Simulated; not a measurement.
# Co3Ge2: lattice vibrations and screening, part 3 of 4

Aim: for Co3Ge2, find the equilibrium cell, tighten the relaxation for response calculations and get the zone-centre modes.

DFT LDA, scalar-relativistic, plane waves, PAW. Earlier steps stand in the parts before.

**5. A stricter relaxation, with the smearing for a metal**

The response runs start from a cell at rest, found with their own mesh and filling of the bands.

input.yaml

```yaml
crystal:
  lattice:
    - [3.8216482051, 0.0, 0.0]
    - [-1.9108241025, 3.3096444299, 0.0]
    - [0.0, 0.0, 4.7684536142]
  atoms:
    - { symbol: Co, position: [0.6666666667, 0.3333333333, 0.2440020721], spin: 0.57 }
    - { symbol: Co, position: [0.6666666667, 0.3333333333, 0.7559979279], spin: 0.57 }
    - { symbol: Co, position: [0.0, 0.0, 0.5], spin: 0.31 }
    - { symbol: Ge, position: [0.0, 0.0, 0.0] }
    - { symbol: Ge, position: [0.3333333333, 0.6666666667, 0.5] }
basis:
  ecutwfc: 420
kpoints:
  mp_grid: { grid: [12, 12, 8] }
hamiltonian:
  xc: lda
scf:
  occupations: { method: gaussian, width: 0.2 }
output:
  forces: true
  stress: true
  eigenvalues: true
  populations: true
magnetization:
  spin_polarized: true
relax:
  adjacent_minimum: "off"
  f_tol: 0.001
  max_steps: 60
  cell: { stress_tol: 0.01 }
```

Run with:

```bash
$ dft run input.yaml --threads 2 --pin off --max-ram 6144MiB --backend cpu --events-out ev --progress --plain --runs-dir out
```

Log:

```text
Warning: RAYON_NUM_THREADS=2 ignored (pool sized by the plan → 2); use --threads N
Engine: dft, x86_64-unknown-linux-gnu
Pseudopotentials: kind: paw
Pseudopotential: Co, paw, valence charge 17, recommended cutoff 420 eV (normal), Co.paw
Pseudopotential: Ge, paw, valence charge 14, recommended cutoff 420 eV (normal), Ge.paw
Functional definition: SPW92
  exchange = slater_x
  correlation = pw_c
Crystal: 5 atoms, lattice volume = 60.313 Å³
Basis set: ecut = 420 eV, 1167 PW (Γ)
Bands: 49, of which v1, the nominal top of the filled ones, is band 40 counted from 1 (39 counted from 0)
Symmetry: 12 space group operations
Space group: P-6m2 (ITA 187), of the structure as read, at distance tolerance 3.9e-5 Å
Magnetic group: BNS 187.209 (UNI 1439), of the structure as read, at distance tolerance 3.9e-5 Å
k-points: 95 of 1152 (time reversal used)
Non-local potential: Co, projectors of the file, l = 0: 3, l = 1: 2, l = 2: 3, l = 3: 1
Non-local potential: Ge, projectors of the file, l = 0: 2, l = 1: 2, l = 2: 3, l = 3: 1
PAW form: soft (Blöchl's): semilocal exchange-correlation on the pseudo side does not see the compensation charge
PAW frozen core: Co, regenerated for the run's functional, and the local potential with it (the file was generated under x = pbe(κ = 0.804, μ = 0.2195149727645171), c = pbe(β = 0.06672455060314922))
PAW frozen core: Ge, regenerated for the run's functional, and the local potential with it (the file was generated under x = pbe(κ = 0.804, μ = 0.2195149727645171), c = pbe(β = 0.06672455060314922))
PAW one-centre angular grid: Co, 590 points (default); XC on 64 Gauss nodes
PAW one-centre angular grid: Ge, 590 points (default); XC on 64 Gauss nodes
Initial density: superposition of atomic densities (chi_scale 0.1, normalization cell)
Starting moments: Σ|m| = 1.45 μB on 3 of 5 sites
Initial wavefunctions: pseudopotential atomic-orbital guess
Functional: x = slater, c = lda
SCF iter   1: F=—  HF=-23616.464857 eV  |F-HF|=—  |Δ(HF+E_count)|=         —  Δρ=5.18e-2 (↑3.68e-2 ↓5.18e-2)  dr2=2.73e0  dr2_m=5.38e-2  M=1.445 μB ∫|m|=1.559 μB  β_m=0.30  ethr=3.10e-3  ⟨swp⟩=5.4  Hψ=29524  notcnv=0  defer=18
Mixer restart at iter 1: flushing history
preconditioner: auto → Kerker (q_TF=auto, 2.854 Å⁻¹)  [metal: Δε(μ)=0.010 eV  Ē_g=15.127 eV  σ=0.200 eV  W_gap=0.03  n_scr=22 (ndim 8)  ℏωp=35.5 eV  f_vac=0.000  D(μ)=6.40/eV (n_scr^D=84)]
spin=Collinear: Kerker preconditioning applied to the charge; magnetization (m = ρ↑ − ρ↓) channel mixes plain (no charge-response kernel on spin).
SCF iter   2: F=—  HF=-23616.484376 eV  |F-HF|=—  |Δ(HF+E_count)|=   1.95e-2  Δρ=2.03e-2 (↑2.03e-2 ↓2.03e-2)  dr2=1.44e0  dr2_m=3.98e-2  M=1.460 μB ∫|m|=1.588 μB  β_m=0.33  ethr=3.10e-3  ⟨swp⟩=2.3  Hψ=13493  notcnv=0  defer=496
SCF iter   3: F=—  HF=-23618.435949 eV  |F-HF|=—  |Δ(HF+E_count)|=    1.95e0  Δρ=2.07e-2 (↑2.07e-2 ↓1.72e-2)  dr2=1.53e0  dr2_m=1.82e-2  M=1.441 μB ∫|m|=1.588 μB  β_m=0.37  ethr=1.83e-3  ⟨swp⟩=2.0  Hψ=10385  notcnv=0  defer=497
SCF iter   4: F=—  HF=-23620.266182 eV  |F-HF|=—  |Δ(HF+E_count)|=    1.83e0  Δρ=1.41e-2 (↑1.41e-2 ↓1.38e-2)  dr2=9.87e-1  dr2_m=2.82e-3  M=1.382 μB ∫|m|=1.553 μB  β_m=0.40  ethr=1.83e-3  ⟨swp⟩=2.0  Hψ=12018  notcnv=0  defer=495
SCF iter   5: F=—  HF=-23620.813044 eV  |F-HF|=—  |Δ(HF+E_count)|=   5.47e-1  Δρ=1.24e-2 (↑1.24e-2 ↓1.14e-2)  dr2=2.36e-1  dr2_m=4.91e-4  M=1.307 μB ∫|m|=1.495 μB  β_m=0.51  ethr=1.25e-3  ⟨swp⟩=2.0  Hψ=14003  notcnv=0  defer=497
SCF iter   6: F=—  HF=-23620.583244 eV  |F-HF|=—  |Δ(HF+E_count)|=         —  Δρ=1.87e-2 (↑1.87e-2 ↓5.48e-3)  dr2=1.44e-1  dr2_m=4.05e-2  M=1.105 μB ∫|m|=1.289 μB  β_m=0.51  ethr=2.98e-4  ⟨swp⟩=2.1  Hψ=15045  notcnv=0  defer=511
Mixer restart at iter 6: flushing history
SCF iter   7: F=—  HF=-23620.714800 eV  |F-HF|=—  |Δ(HF+E_count)|=   1.32e-1  Δρ=6.59e-3 (↑6.59e-3 ↓2.95e-3)  dr2=2.43e-2  dr2_m=8.16e-3  M=1.121 μB ∫|m|=1.296 μB  β_m=0.67  ethr=1.83e-4  ⟨swp⟩=2.0  Hψ=13350  notcnv=0  defer=511
SCF iter   8: F=—  HF=-23620.755416 eV  |F-HF|=—  |Δ(HF+E_count)|=   4.06e-2  Δρ=6.75e-3 (↑6.75e-3 ↓5.90e-3)  dr2=7.11e-2  dr2_m=1.37e-4  M=1.136 μB ∫|m|=1.302 μB  β_m=0.62  ethr=3.08e-5  ⟨swp⟩=2.0  Hψ=16862  notcnv=0  defer=511
SCF iter   9: F=—  HF=-23620.750723 eV  |F-HF|=—  |Δ(HF+E_count)|=   4.69e-3  Δρ=1.56e-3 (↑1.56e-3 ↓1.35e-3)  dr2=2.95e-3  dr2_m=1.94e-4  M=1.140 μB ∫|m|=1.304 μB  β_m=0.78  ethr=3.08e-5  ⟨swp⟩=2.0  Hψ=17811  notcnv=0  defer=511
SCF iter  10: F=—  HF=-23620.751476 eV  |F-HF|=—  |Δ(HF+E_count)|=   7.53e-4  Δρ=6.43e-4 (↑5.55e-4 ↓6.43e-4)  dr2=4.85e-4  dr2_m=2.66e-6  M=1.138 μB ∫|m|=1.303 μB  β_m=0.89  ethr=3.74e-6  ⟨swp⟩=2.0  Hψ=18246  notcnv=0  defer=510
SCF iter  11: F=—  HF=-23620.751558 eV  |F-HF|=—  |Δ(HF+E_count)|=   8.27e-5  Δρ=7.53e-4 (↑7.05e-4 ↓7.53e-4)  dr2=8.33e-4  dr2_m=2.49e-6  M=1.137 μB ∫|m|=1.302 μB  β_m=0.67  ethr=6.14e-7  ⟨swp⟩=2.0  Hψ=16722  notcnv=0  defer=510
SCF iter  12: F=—  HF=-23620.751449 eV  |F-HF|=—  |Δ(HF+E_count)|=   1.09e-4  Δρ=2.18e-4 (↑2.18e-4 ↓1.70e-4)  dr2=6.79e-5  dr2_m=6.72e-6  M=1.135 μB ∫|m|=1.299 μB  β_m=0.79  ethr=6.14e-7  ⟨swp⟩=2.0  Hψ=16873  notcnv=0  defer=510
SCF iter  13: F=—  HF=-23620.751446 eV  |F-HF|=—  |Δ(HF+E_count)|=   3.49e-6  Δρ=1.25e-4 (↑1.01e-4 ↓1.25e-4)  dr2=2.80e-5  dr2_m=1.67e-7  M=1.134 μB ∫|m|=1.297 μB  β_m=0.89  ethr=8.60e-8  ⟨swp⟩=2.0  Hψ=16864  notcnv=0  defer=510
SCF iter  14: F=—  HF=-23620.751452 eV  |F-HF|=—  |Δ(HF+E_count)|=   5.82e-6  Δρ=9.28e-5 (↑6.78e-5 ↓9.28e-5)  dr2=1.31e-5  dr2_m=1.26e-7  M=1.133 μB ∫|m|=1.296 μB  β_m=0.88  ethr=3.54e-8  ⟨swp⟩=2.2  Hψ=14066  notcnv=0  defer=510
SCF iter  15: F=—  HF=-23620.751452 eV  |F-HF|=—  |Δ(HF+E_count)|=   2.46e-7  Δρ=3.81e-5 (↑3.37e-5 ↓3.81e-5)  dr2=2.41e-6  dr2_m=8.85e-9  M=1.133 μB ∫|m|=1.296 μB  β_m=0.86  ethr=1.66e-8  ⟨swp⟩=2.0  Hψ=14335  notcnv=0  defer=510
SCF iter  16: F=—  HF=-23620.751451 eV  |F-HF|=—  |Δ(HF+E_count)|=   1.10e-7  Δρ=2.98e-5 (↑2.31e-5 ↓2.98e-5)  dr2=1.12e-6  dr2_m=9.39e-9  M=1.132 μB ∫|m|=1.296 μB  β_m=0.93  ethr=3.04e-9  ⟨swp⟩=2.0  Hψ=14567  notcnv=0  defer=510
SCF iter  17: F=—  HF=-23620.751451 eV  |F-HF|=—  |Δ(HF+E_count)|=   2.08e-8  Δρ=1.14e-5 (↑1.14e-5 ↓1.05e-5)  dr2=2.68e-7  dr2_m=1.59e-9  M=1.133 μB ∫|m|=1.296 μB  β_m=0.93  ethr=1.42e-9  ⟨swp⟩=2.0  Hψ=11357  notcnv=0  defer=510
SCF iter  18: F=—  HF=-23620.751451 eV  |F-HF|=—  |Δ(HF+E_count)|=   2.55e-8  Δρ=6.47e-6 (↑4.55e-6 ↓6.47e-6)  dr2=5.12e-8  dr2_m=7.36e-10  M=1.132 μB ∫|m|=1.296 μB  β_m=0.83  ethr=3.39e-10  ⟨swp⟩=2.0  Hψ=12498  notcnv=0  defer=510
SCF iter  19: F=-23620.751451 eV  HF=-23620.751451 eV  |F-HF|=2.83e-8  |Δ(HF+E_count)|=   6.55e-9  Δρ=4.55e-6 (↑3.61e-6 ↓4.55e-6)  dr2=3.21e-8  dr2_m=1.44e-10  M=1.132 μB ∫|m|=1.296 μB  ethr=6.48e-11  ⟨swp⟩=8.1  Hψ=33411  notcnv=0
SCF 1 converged in 19 iterations: F = -23620.751451 eV  dr2 = 3.21e-8
relax step   1: F+E_penalty+E_count = -23620.75145139 eV  Δ(F+E_penalty+E_count) = +0.000e0 eV  max|allowed force component| = 2.718e-2 eV/Å  Δτ_max = 0.0000 Å  P = +0.040 GPa  Ω = 60.313 Å³  (19 SCF iters, dr2 threshold 1.00e-7 eV, accepted)
[... from here on, the SCF cycles and remarks between the steps are left out ...]
relax step   2: F+E_penalty+E_count = -23620.75148599 eV  Δ(F+E_penalty+E_count) = -3.459e-5 eV  max|allowed force component| = 1.989e-2 eV/Å  Δτ_max = 0.0005 Å  P = +0.009 GPa  Ω = 60.321 Å³  energy of the carried Pulay correction = -8.608e-6 eV  (7 SCF iters, dr2 threshold 1.13e-7 eV, accepted)
relax step   3: F+E_penalty+E_count = -23620.75152766 eV  Δ(F+E_penalty+E_count) = -4.168e-5 eV  max|allowed force component| = 7.287e-4 eV/Å  Δτ_max = 0.0013 Å  P = +0.016 GPa  Ω = 60.318 Å³  energy of the carried Pulay correction = -5.175e-6 eV  (8 SCF iters, dr2 threshold 3.44e-8 eV, accepted)
relax step   4: F+E_penalty+E_count = -23620.75152163 eV  Δ(F+E_penalty+E_count) = +6.039e-6 eV  max|allowed force component| = 6.129e-5 eV/Å  Δτ_max = 0.0000 Å  P = -0.005 GPa  Ω = 60.324 Å³  energy of the carried Pulay correction = -1.145e-5 eV  (10 SCF iters, dr2 threshold 6.90e-10 eV, accepted)
relax step   5: F+E_penalty+E_count = -23620.75153163 eV  Δ(F+E_penalty+E_count) = -1.001e-5 eV  max|allowed force component| = 4.552e-5 eV/Å  Δτ_max = 0.0000 Å  P = -0.005 GPa  Ω = 60.324 Å³  stress off target by 1.03e-2 GPa  SCF on the basis re-selected at this cell (its energy is not comparable with the rows above)  (11 SCF iters)
relax step   6: F+E_penalty+E_count = -23620.75153307 eV  Δ(F+E_penalty+E_count) = -1.438e-6 eV  max|allowed force component| = 7.752e-6 eV/Å  Δτ_max = 0.0000 Å  P = -0.000 GPa  Ω = 60.323 Å³  energy of the carried Pulay correction = +1.386e-6 eV  (7 SCF iters, dr2 threshold 2.67e-10 eV, accepted)
relax step   7: F+E_penalty+E_count = -23620.75153006 eV  Δ(F+E_penalty+E_count) = +3.011e-6 eV  max|allowed force component| = 7.433e-6 eV/Å  Δτ_max = 0.0000 Å  P = -0.000 GPa  Ω = 60.323 Å³  stress off target by 2.83e-4 GPa  SCF on the basis re-selected at this cell (its energy is not comparable with the rows above)  (8 SCF iters)
basis re-selected at this cell: Δ(F+E_penalty+E_count) = +3.011e-6 eV, ΔP = -0.000 GPa vs the last step (what re-selecting the basis moved, of the pressure what is left beyond the Pulay correction that the steps carried, after the strain that the cell walked since its last selection, with what the two solves' SCF thresholds leave and, on support functions, any second-order correction that the steps lacked; it is no measure of the basis error at this ecutwfc). This SCF's stress stands 2.83e-4 GPa from its target on what of the cell is left free (relax.cell.stress_tol is 1.00e-2 GPa) and its largest allowed force component is 7.43e-6 eV/Å (relax.f_tol is 1.00e-3 eV/Å): within both
SCF converged after 8 iterations
Magnetization: 1.1116 μB (40.0558 up, 38.9442 down)
Absolute magnetization: 1.2728 μB (∫|ρ↑−ρ↓|, with the PAW one-centre terms)
Spin contamination: 0.0163 ħ² per cell (⟨S²⟩ above its minimum at these occupations)
Per-site moments (μB) at R_I (Å): [(0.46680419546509855, 0.9620102153991735), (0.46680419546509877, 0.9620102153991735), (0.23646247593898073, 0.9098869810444262), (-0.014709998463944602, 0.9842257107841381), (-0.011603547469040685, 0.9098869810444262)]
Free energy (F): -23620.751530 eV
Harris-Foulkes:  -23620.751530 eV  (|F-HF|=7.28e-12)
Internal energy: -23620.647515 eV  (E = F + TS)
E sigma→0 (E₀):  -23620.699522 eV
Entropy (-TS):   -0.104016 eV (-20.803 meV/atom)
Fermi energy:    16.832873 eV
--- Per-component energies (eV) ---
  E_band       = -874.351493
  E_kinetic    = 1602.286780
  E_local      = -13471.343447  (includes V_loc(G=0)·N_el)
  E_nonlocal   = 2235.002694
  E_hartree    = 5815.860703
  E_xc         = -628.772496
  E_vxc        = -751.448325  (∫ρ·V_xc dr)
  E_paw        = -8250.624545  (= ΣΔE_a)
  E_vpaw       = -2120.571214  (= ΣTr[D̂ρ^β])
  E_aug_tail   = 0.000726  (compensation charges beyond the density's cutoff)
  E_ewald      = -10928.129333
  E_core_change = 5.071404  (= ΣΔE_core)
  E_smearing   = -0.104016  (= −TS)
  E_closure    = 0.000000  (closes the sum)
  Σ components = -23620.751530   (vs F -23620.751530, Δ=0.00e0)
--- Forces (eV/Å), atoms counted from 1 ---
  atom   1  Co     0.00000000    -0.00000000     0.00000743
  atom   2  Co     0.00000000    -0.00000000    -0.00000743
  atom   3  Co     0.00000000    -0.00000000     0.00000000
  atom   4  Ge    -0.00000000     0.00000000    -0.00000000
  atom   5  Ge     0.00000000    -0.00000000     0.00000000
  max |Σ_I F_I| component: 3.06e-16 eV/Å
--- Stress (GPa, compression-positive) ---
       -0.000283      -0.000000       0.000000
       -0.000000      -0.000283      -0.000000
        0.000000      -0.000000      -0.000116
  P = ⅓ Tr σ = -0.0002 GPa (-0.002 kbar)
--- Band table (eV; the first three rows and the last of 190) ---
  k-point 0 ↑: bands = ["-77.3767", "-77.3119", "-77.2827", "-41.3736", "-41.1501", "-41.1501", "-41.1118", "-41.0548", "-40.9071", "-40.9071", "-40.8904", "-40.8904", "-7.7719", "-7.7342", "-7.7342", "-7.6816", "-7.6816", "-7.5843", "-7.5570", "-7.5570", "-7.5540", "-7.5540", "4.0646", "8.8515", "11.0978", "12.0733", "12.0733", "13.4272", "13.9874", "13.9874", "13.9916", "13.9916", "14.9510", "14.9510", "16.0654", "16.0654", "16.2896", "16.6612", "16.6612", "17.9692", "19.5971", "19.5971", "20.5424", "21.2694", "21.2694", "21.6237", "23.5588", "23.7994", "23.7994"]
[... 3 lines left out ...]
--- Relaxed structure (5 steps of the walk, 5 accepted, 2 SCFs on fresh bases) ---
  F+E_penalty+E_count = -23620.75153006 eV   max|allowed force component| = 7.433e-6 eV/Å   (the final SCF, on the basis selected at the relaxed cell)
  cell:  # Å, volume = 60.3225 Å³
    - [3.8205344977318947, -2.885914548837461e-11, 0.0]
    - [-1.9102672488409547, 3.308679931085071, 0.0]
    - [0.0, 0.0, 4.772003446226125]
  atoms:
    - { symbol: Co, position: [0.6666666666666665, 0.33333333333333326, 0.24435711363218052] }
    - { symbol: Co, position: [0.6666666666666665, 0.33333333333333326, 0.7556428863678193] }
    - { symbol: Co, position: [-2.3684757860264046e-17, -1.480297366145334e-17, 0.49999999999999994] }
    - { symbol: Ge, position: [-2.3684757860264046e-17, -1.480297366145334e-17, 0.0] }
    - { symbol: Ge, position: [0.3333333333333333, 0.6666666666666666, 0.49999999999999994] }
--- Löwdin populations: 5 sites ---
  site symbol       q [e]    m [muB]
     0     Co     16.5835     0.4744
     1     Co     16.5835     0.4744
     2     Co     16.6493     0.2414
     3     Ge     14.3556    -0.0292
     4     Ge     14.3243    -0.0309
  spilling = 0.006377 (of n_electrons = 79.000000)
```

Run time: 4.2 min. Hardware: 2 threads of Oxide Virtual Turin-like (Zen 5), shared host; peak memory 0.71 GiB.

Step by step:

```csv
step,E - E(step 1) (eV/cell),largest force component (eV/Å),pressure (GPa),volume (Å³)
1,0.0000,0.0272,0.04,60.31
2,0.0000,0.0199,0.01,60.32
3,-0.0001,0.0007,0.02,60.32
4,-0.0001,0.0001,-0.01,60.32
5,-0.0001,0.0000,-0.01,60.32
6,-0.0001,0.0000,0.00,60.32
7,-0.0001,0.0000,0.00,60.32
```

Step 1 is the start. Steps 5, 7 each repeat the geometry before them on a plane-wave basis chosen anew, so the energy can jump there without any move.

|  | before | after | change |
| --- | --- | --- | --- |
| a (Å) | 3.822 | 3.821 | 0.0 % |
| b (Å) | 3.822 | 3.821 | 0.0 % |
| c (Å) | 4.768 | 4.772 | +0.1 % |
| volume (Å³/atom) | 12.06 | 12.06 | 0.0 % |
| shortest distance (Å) | 2.206 | 2.206 | 0.0 % |
| space group (0.01 Å) | P-6m2 | P-6m2 | same |

The run keeps the 12 symmetry operations of the start, so it could not have lowered the symmetry.

By site:

```csv
atom,moment in the atom's sphere (μB),Löwdin electrons
Co1,0.47,16.58
Co2,0.47,16.58
Co3,0.24,16.65
Ge4,-0.01,14.36
Ge5,-0.01,14.32
```

The Löwdin counts miss 0.50 of the 79 electrons, which the atomic orbitals do not span, so they are no charges.

(Part 3 of 4 ends here.)
